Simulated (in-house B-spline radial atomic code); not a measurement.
**Fm²⁸⁺: excited configurations**

Aim: the energies of several excited configurations of Fm²⁸⁺ above a reference configuration, each from its own self-consistent run.

The numbers are computed with in-house B-spline radial atomic code version 1 (Dirac-Hartree-Fock, average of configuration, Fermi nucleus, basis-set limit), except any that are marked as measured or tabulated.

**1. What is computed**

- element: fermium (Z = 100)
- charge: +28
- electrons: 72
- configuration: [Xe] 4f14 5d4
- Hamiltonian: Dirac-Coulomb
- nucleus: Fermi, rms radius 5.885 fm

Outer shells as boxes (Hund's rule):

[Xe] 4f14 5d4
```
[Xe] core
4f [↑↓][↑↓][↑↓][↑↓][↑↓][↑↓][↑↓]
5d [↑ ][↑ ][↑ ][↑ ][  ]
```

The boxes draw the filling by Hund's rule, which heavy ions in jj coupling don't follow; these runs average over all states of the configuration.

Settings of the run:

```ini
Z = 100
electrons = 72.0
configuration = [Xe] 4f14 5d4
hamiltonian = dirac
method = hf
spin_polarised = False
nucleus = fermi
rms_radius = 5.885171946257791
mass_number = 257
atomic_mass = 257.095105419
speed_of_light = 137.035999084
```

This reference run was done before. Its total energy is -34548.694833 hartree, and its levels are (the highest eight at most):

```
orbital  occupation  energy (eV)  <r> (bohr)
  4d5/2           6     -1777.88      0.3154
  4f5/2           6     -1367.12      0.2964
  4f7/2           8     -1347.88      0.3014
  5s1/2           2     -1175.37      0.5463
  5p1/2           2     -1084.40      0.5567
  5p3/2           4      -969.78      0.6160
  5d3/2         1.6      -838.17      0.6424
  5d5/2         2.4      -818.82      0.6591
```

**2. Configuration [Kr] 4d10 4f14 5s2 5p5 5d4 6f1**

Settings: those of step 1 with these lines changed.

```diff
@@ -2,3 +2,3 @@
 electrons = 72.0
-configuration = [Xe] 4f14 5d4
+configuration = [Kr] 4d10 4f14 5s2 5p5 5d4 6f1
 hamiltonian = dirac
```

The program writes no log. Results of the run, from its result record (rounded, main fields):

```text
status: converged
iterations: 9
energy [hartree]: {"total": -34527.0415208, "kinetic": 44489.7108973, "nuclear": -89041.2300503, "coulomb": 10533.213939, "exact_exchange": -508.73630686}
breit [hartree]: {"gaunt": 57.00597, "retardation": -5.930777, "frequency_dependence": -1.507269}
qed [hartree]: {"self_energy": 49.21789, "uehling": -14.08257, "wichmann_kroll": 0.8179109}
recoil [hartree]: 0.04018513
total_with_corrections [hartree]: -34441.4801823
orbitals [hartree, bohr; first row names the columns]:
  - ["name", "occ", "eps", "<r>"]
  - ["1s1/2", 2.0, -5286.0337, 0.012005]
  - ["2s1/2", 2.0, -1051.3986, 0.049458]
  - ["2p1/2", 2.0, -1017.07, 0.039562]
  - ["2p3/2", 4.0, -801.98163, 0.050905]
  - ["3s1/2", 2.0, -297.23479, 0.1292]
  - ["3p1/2", 2.0, -281.53087, 0.12081]
  - ["3p3/2", 4.0, -230.35782, 0.14096]
  - ["3d3/2", 4.0, -206.16439, 0.12111]
  - ["3d5/2", 6.0, -196.39485, 0.1269]
  - ["4s1/2", 2.0, -101.6374, 0.27778]
  - ["4p1/2", 2.0, -94.302611, 0.27497]
  - ["4p3/2", 4.0, -80.094433, 0.31155]
  - ["4d3/2", 4.0, -68.577795, 0.30464]
  - ["4d5/2", 6.0, -66.022772, 0.31514]
  - ["4f5/2", 6.0, -50.937606, 0.29601]
  - ["4f7/2", 8.0, -50.229723, 0.30093]
  - ["5s1/2", 2.0, -43.621733, 0.54438]
  - ["5p1/2", 1.6667, -40.367764, 0.55431]
  - ["5p3/2", 3.3333, -36.1218, 0.61275]
  - ["5d3/2", 1.6, -31.231424, 0.63875]
  - ["5d5/2", 2.4, -30.507386, 0.65514]
  - ["6f5/2", 0.42857, -15.404893, 1.2228]
  - ["6f7/2", 0.57143, -15.321942, 1.2304]
sum_r [bohr^k]: {"-1": 890.7079, "1": 20.23653, "2": 9.928201}
energy_minus_base [hartree]: 21.653312
energy_minus_base_with_corrections [hartree]: 21.5992358
```

It took 0.81 s on 1 thread, shared host.

energy_minus_base is the energy less that of the reference run.

**3. Configuration [Kr] 4d9 4f14 5s2 5p6 5d4 9f1**

Settings: those of step 2 with these lines changed.

```diff
@@ -2,3 +2,3 @@
 electrons = 72.0
-configuration = [Kr] 4d10 4f14 5s2 5p5 5d4 6f1
+configuration = [Kr] 4d9 4f14 5s2 5p6 5d4 9f1
 hamiltonian = dirac
```

Main fields:

```text
status: converged
iterations: 9
energy [hartree]: {"total": -34488.745773, "kinetic": 44458.2175094, "nuclear": -88876.2256038, "coulomb": 10434.5347316, "exact_exchange": -505.272410217}
breit [hartree]: {"gaunt": 56.98298, "retardation": -5.927639, "frequency_dependence": -1.510856}
qed [hartree]: {"self_energy": 49.23418, "uehling": -14.08595, "wichmann_kroll": 0.8181301}
recoil [hartree]: 0.04018985
total_with_corrections [hartree]: -34403.19474
orbitals [hartree, bohr; first row names the columns]:
  - ["name", "occ", "eps", "<r>"]
  - ["1s1/2", 2.0, -5287.7588, 0.012005]
  - ["2s1/2", 2.0, -1053.1984, 0.049457]
  - ["2p1/2", 2.0, -1018.8691, 0.03956]
  - ["2p3/2", 4.0, -803.7787, 0.050901]
  - ["3s1/2", 2.0, -298.87942, 0.12916]
  - ["3p1/2", 2.0, -283.19415, 0.12076]
  - ["3p3/2", 4.0, -231.98238, 0.14088]
  - ["3d3/2", 4.0, -207.80933, 0.12117]
  - ["3d5/2", 6.0, -198.02911, 0.12697]
  - ["4s1/2", 2.0, -102.92637, 0.27716]
  - ["4p1/2", 2.0, -95.568514, 0.27404]
  - ["4p3/2", 4.0, -81.274677, 0.31023]
  - ["4d3/2", 3.6, -69.85493, 0.30323]
  - ["4d5/2", 5.4, -67.279285, 0.31354]
  - ["4f5/2", 6.0, -52.197335, 0.2941]
  - ["4f7/2", 8.0, -51.480813, 0.29891]
  - ["5s1/2", 2.0, -44.561673, 0.54156]
  - ["5p1/2", 2.0, -41.194336, 0.55123]
  - ["5p3/2", 4.0, -36.867502, 0.60922]
  - ["5d3/2", 1.6, -31.98455, 0.63355]
  - ["5d5/2", 2.4, -31.246545, 0.64994]
  - ["9f5/2", 0.42857, -6.1852639, 3.3209]
  - ["9f7/2", 0.57143, -6.1647645, 3.3325]
sum_r [bohr^k]: {"-1": 889.0579, "1": 22.52293, "2": 20.83855}
energy_minus_base [hartree]: 59.9490598
energy_minus_base_with_corrections [hartree]: 59.8846781
```

Run time: 1.7 s. Hardware: 1 thread, shared host.

Radial density 4πr²n(r) and radial functions P(r) = rR(r):

```
r (bohr)      4πr²n    4d5/2    5d5/2    9f7/2
 0.00164      63.68   0.0002   0.0001   0.0000
 0.00261      99.41   0.0008   0.0004   0.0000
 0.00416      138.4   0.0028   0.0016   0.0000
 0.00664      162.5   0.0101   0.0056   0.0000
  0.0106      154.8   0.0346   0.0192   0.0001
  0.0169      141.8   0.1096   0.0609   0.0008
  0.0269      176.4   0.3074   0.1701   0.0039
  0.0430      191.7   0.7154   0.3922   0.0174
  0.0686      159.6   1.1888   0.6331   0.0628
   0.109      194.1   0.9756   0.4501   0.1659
   0.174      126.3  -0.6212  -0.4739   0.2660
   0.278      136.9  -2.0049  -0.8021   0.0961
   0.444      52.98  -1.2464   0.7348  -0.3144
   0.708      22.81  -0.2044   1.4330   0.0507
    1.13     0.9754  -0.0056   0.3913   0.1753
    1.80    0.04074   0.0000   0.0126  -0.2067
    2.87   0.003387   0.0000   0.0000   0.0651
    4.58     0.2221   0.0000   0.0000  -0.4743
    7.31  1.122e-05   0.0000   0.0000  -0.0034
    11.7  2.231e-08   0.0000   0.0000  -0.0001
```

Clear maxima of the radial density (full grid of the record): 0.0084, 0.034, 0.11, 0.28, 2.3, 3.6 bohr.

X-ray form factor of the spherical density:

```
sinθ/λ (1/Å)  f (electrons)
           0         72.000
         0.1         70.741
         0.2         68.596
         0.3         65.903
         0.4         62.305
         0.6         54.193
         0.8         46.197
           1         39.385
         1.4         29.540
         1.8         22.842
         2.5         15.914
           4         10.186
           6          5.877
```

**4. Configuration [Kr] 4d10 4f14 5s2 5p5 5d4 9f1**

Settings: those of step 3 with these lines changed.

```diff
@@ -2,3 +2,3 @@
 electrons = 72.0
-configuration = [Kr] 4d9 4f14 5s2 5p6 5d4 9f1
+configuration = [Kr] 4d10 4f14 5s2 5p5 5d4 9f1
 hamiltonian = dirac
```

Main fields:

```text
status: converged
iterations: 9
energy [hartree]: {"total": -34517.8441549, "kinetic": 44480.7789771, "nuclear": -88983.3814543, "coulomb": 10493.3289539, "exact_exchange": -508.570631493}
breit [hartree]: {"gaunt": 57.00494, "retardation": -5.930433, "frequency_dependence": -1.507381}
qed [hartree]: {"self_energy": 49.21873, "uehling": -14.08274, "wichmann_kroll": 0.817921}
recoil [hartree]: 0.04017673
total_with_corrections [hartree]: -34432.2829419
orbitals [hartree, bohr; first row names the columns]:
  - ["name", "occ", "eps", "<r>"]
  - ["1s1/2", 2.0, -5286.615, 0.012005]
  - ["2s1/2", 2.0, -1051.9861, 0.049459]
  - ["2p1/2", 2.0, -1017.6561, 0.039562]
  - ["2p3/2", 4.0, -802.56943, 0.050905]
  - ["3s1/2", 2.0, -297.8224, 0.12919]
  - ["3p1/2", 2.0, -282.11872, 0.12081]
  - ["3p3/2", 4.0, -230.94313, 0.14095]
  - ["3d3/2", 4.0, -206.75129, 0.1211]
  - ["3d5/2", 6.0, -196.98133, 0.1269]
  - ["4s1/2", 2.0, -102.19953, 0.27774]
  - ["4p1/2", 2.0, -94.864987, 0.27492]
  - ["4p3/2", 4.0, -80.650049, 0.31148]
  - ["4d3/2", 4.0, -69.134298, 0.30454]
  - ["4d5/2", 6.0, -66.577446, 0.31503]
  - ["4f5/2", 6.0, -51.495141, 0.29586]
  - ["4f7/2", 8.0, -50.786391, 0.30077]
  - ["5s1/2", 2.0, -44.132388, 0.54392]
  - ["5p1/2", 1.6667, -40.875567, 0.55379]
  - ["5p3/2", 3.3333, -36.618275, 0.61202]
  - ["5d3/2", 1.6, -31.722102, 0.63774]
  - ["5d5/2", 2.4, -30.995071, 0.65404]
  - ["9f5/2", 0.42857, -6.1692411, 3.3295]
  - ["9f7/2", 0.57143, -6.1489659, 3.3411]
sum_r [bohr^k]: {"-1": 890.1294, "1": 22.33322, "2": 20.70712}
energy_minus_base [hartree]: 30.8506779
energy_minus_base_with_corrections [hartree]: 30.7964762
```

It took 1.7 s on 1 thread, shared host.

**5. [Kr] 4d9 4f14 5s2 5p6 5d4 9s1**

Settings: those of step 4 with these lines changed.

```diff
@@ -2,3 +2,3 @@
 electrons = 72.0
-configuration = [Kr] 4d10 4f14 5s2 5p5 5d4 9f1
+configuration = [Kr] 4d9 4f14 5s2 5p6 5d4 9s1
 hamiltonian = dirac
```

Main fields:

```text
status: converged
iterations: 9
energy [hartree]: {"total": -34490.5686347, "kinetic": 44461.3170023, "nuclear": -88885.6022125, "coulomb": 10439.0097045, "exact_exchange": -505.29312904}
breit [hartree]: {"gaunt": 56.98699, "retardation": -5.928093, "frequency_dependence": -1.510778}
qed [hartree]: {"self_energy": 49.23904, "uehling": -14.08739, "wichmann_kroll": 0.8182074}
recoil [hartree]: 0.04019499
total_with_corrections [hartree]: -34405.0104637
orbitals [hartree, bohr; first row names the columns]:
  - ["name", "occ", "eps", "<r>"]
  - ["1s1/2", 2.0, -5287.6814, 0.012005]
  - ["2s1/2", 2.0, -1053.1322, 0.049457]
  - ["2p1/2", 2.0, -1018.7995, 0.03956]
  - ["2p3/2", 4.0, -803.71148, 0.050901]
  - ["3s1/2", 2.0, -298.81999, 0.12916]
  - ["3p1/2", 2.0, -283.13275, 0.12076]
  - ["3p3/2", 4.0, -231.92132, 0.14088]
  - ["3d3/2", 4.0, -207.74747, 0.12117]
  - ["3d5/2", 6.0, -197.96745, 0.12697]
  - ["4s1/2", 2.0, -102.8668, 0.27715]
  - ["4p1/2", 2.0, -95.507106, 0.27404]
  - ["4p3/2", 4.0, -81.212978, 0.31023]
  - ["4d3/2", 3.6, -69.79279, 0.30322]
  - ["4d5/2", 5.4, -67.217108, 0.31354]
  - ["4f5/2", 6.0, -52.135153, 0.2941]
  - ["4f7/2", 8.0, -51.41859, 0.29891]
  - ["5s1/2", 2.0, -44.501982, 0.54152]
  - ["5p1/2", 2.0, -41.132521, 0.55123]
  - ["5p3/2", 4.0, -36.805989, 0.60924]
  - ["5d3/2", 1.6, -31.922539, 0.63358]
  - ["5d5/2", 2.4, -31.184652, 0.64997]
  - ["9s1/2", 1.0, -7.996412, 2.732]
sum_r [bohr^k]: {"-1": 889.1517, "1": 21.92746, "2": 16.70674}
energy_minus_base [hartree]: 58.1261981
energy_minus_base_with_corrections [hartree]: 58.0689544
```

Wall time 0.93 s (1 thread, shared host).

**6. Run with [Kr] 4d10 4f14 5s2 5p5 5d4 6d1**

Settings: those of step 5 with these lines changed.

```diff
@@ -2,3 +2,3 @@
 electrons = 72.0
-configuration = [Kr] 4d9 4f14 5s2 5p6 5d4 9s1
+configuration = [Kr] 4d10 4f14 5s2 5p5 5d4 6d1
 hamiltonian = dirac
```

Main fields:

```text
status: converged
iterations: 9
energy [hartree]: {"total": -34529.8714904, "kinetic": 44492.9227424, "nuclear": -89051.9562464, "coulomb": 10537.9708757, "exact_exchange": -508.808862103}
breit [hartree]: {"gaunt": 57.01471, "retardation": -5.932165, "frequency_dependence": -1.507336}
qed [hartree]: {"self_energy": 49.21811, "uehling": -14.0825, "wichmann_kroll": 0.8179071}
recoil [hartree]: 0.04019008
total_with_corrections [hartree]: -34444.3025724
orbitals [hartree, bohr; first row names the columns]:
  - ["name", "occ", "eps", "<r>"]
  - ["1s1/2", 2.0, -5285.9257, 0.012005]
  - ["2s1/2", 2.0, -1051.3041, 0.049459]
  - ["2p1/2", 2.0, -1016.9714, 0.039562]
  - ["2p3/2", 4.0, -801.8886, 0.050906]
  - ["3s1/2", 2.0, -297.17043, 0.1292]
  - ["3p1/2", 2.0, -281.46418, 0.12081]
  - ["3p3/2", 4.0, -230.2941, 0.14096]
  - ["3d3/2", 4.0, -206.09706, 0.12111]
  - ["3d5/2", 6.0, -196.32888, 0.12691]
  - ["4s1/2", 2.0, -101.57768, 0.27778]
  - ["4p1/2", 2.0, -94.243192, 0.27497]
  - ["4p3/2", 4.0, -80.033915, 0.31155]
  - ["4d3/2", 4.0, -68.51901, 0.30462]
  - ["4d5/2", 6.0, -65.963973, 0.31512]
  - ["4f5/2", 6.0, -50.876263, 0.29602]
  - ["4f7/2", 8.0, -50.168319, 0.30094]
  - ["5s1/2", 2.0, -43.565991, 0.54437]
  - ["5p1/2", 1.6667, -40.31262, 0.55428]
  - ["5p3/2", 3.3333, -36.06634, 0.61278]
  - ["5d3/2", 1.6, -31.178261, 0.6383]
  - ["5d5/2", 2.4, -30.454715, 0.65469]
  - ["6d3/2", 0.4, -18.372004, 1.1122]
  - ["6d5/2", 0.6, -18.063703, 1.1324]
sum_r [bohr^k]: {"-1": 890.8152, "1": 20.13196, "2": 9.636162}
energy_minus_base [hartree]: 18.8233424
energy_minus_base_with_corrections [hartree]: 18.7768457
```

It took 0.83 s on 1 thread, shared host.

**7. The excitation energies**

| net move | configuration | energy above the reference (eV) | with Breit, QED, recoil (eV) | largest <r> (bohr) |
| --- | --- | --- | --- | --- |
| 5p → 6d | [Kr] 4d10 4f14 5s2 5p5 5d4 6d1 | 512.21 | 510.94 | 1.13 |
| 5p → 6f | [Kr] 4d10 4f14 5s2 5p5 5d4 6f1 | 589.22 | 587.75 | 1.23 |
| 5p → 9f | [Kr] 4d10 4f14 5s2 5p5 5d4 9f1 | 839.49 | 838.01 | 3.34 |
| 4d → 9s | [Kr] 4d9 4f14 5s2 5p6 5d4 9s1 | 1581.69 | 1580.14 | 2.73 |
| 4d → 9f | [Kr] 4d9 4f14 5s2 5p6 5d4 9f1 | 1631.30 | 1629.55 | 3.33 |

Quantum defects of the promoted electron, δ = n − ζ/√(−2ε) with ζ = 29 and ε its orbital energy in hartree:

| promotion | δ |
| --- | --- |
| 5p → 6d | 1.192 |
| 5p → 6f | 0.767 |
| 5p → 9f | 0.736 |
| 4d → 9s | 1.748 |
| 4d → 9f | 0.747 |

What this shows: The energies run from 512.21 eV (5p → 6d) to 1631.30 eV (4d → 9f). Koopmans' estimate of the ionisation threshold is 818.82 eV; 3 configurations exceed it by over 2 % and could autoionise. Two partly filled shells share a symmetry and can mix in the average, which may lower the energy, for: 5p → 6d; 4d → 9s; 4d → 9f. These are averages over configurations, without correlation, not spectroscopic levels.
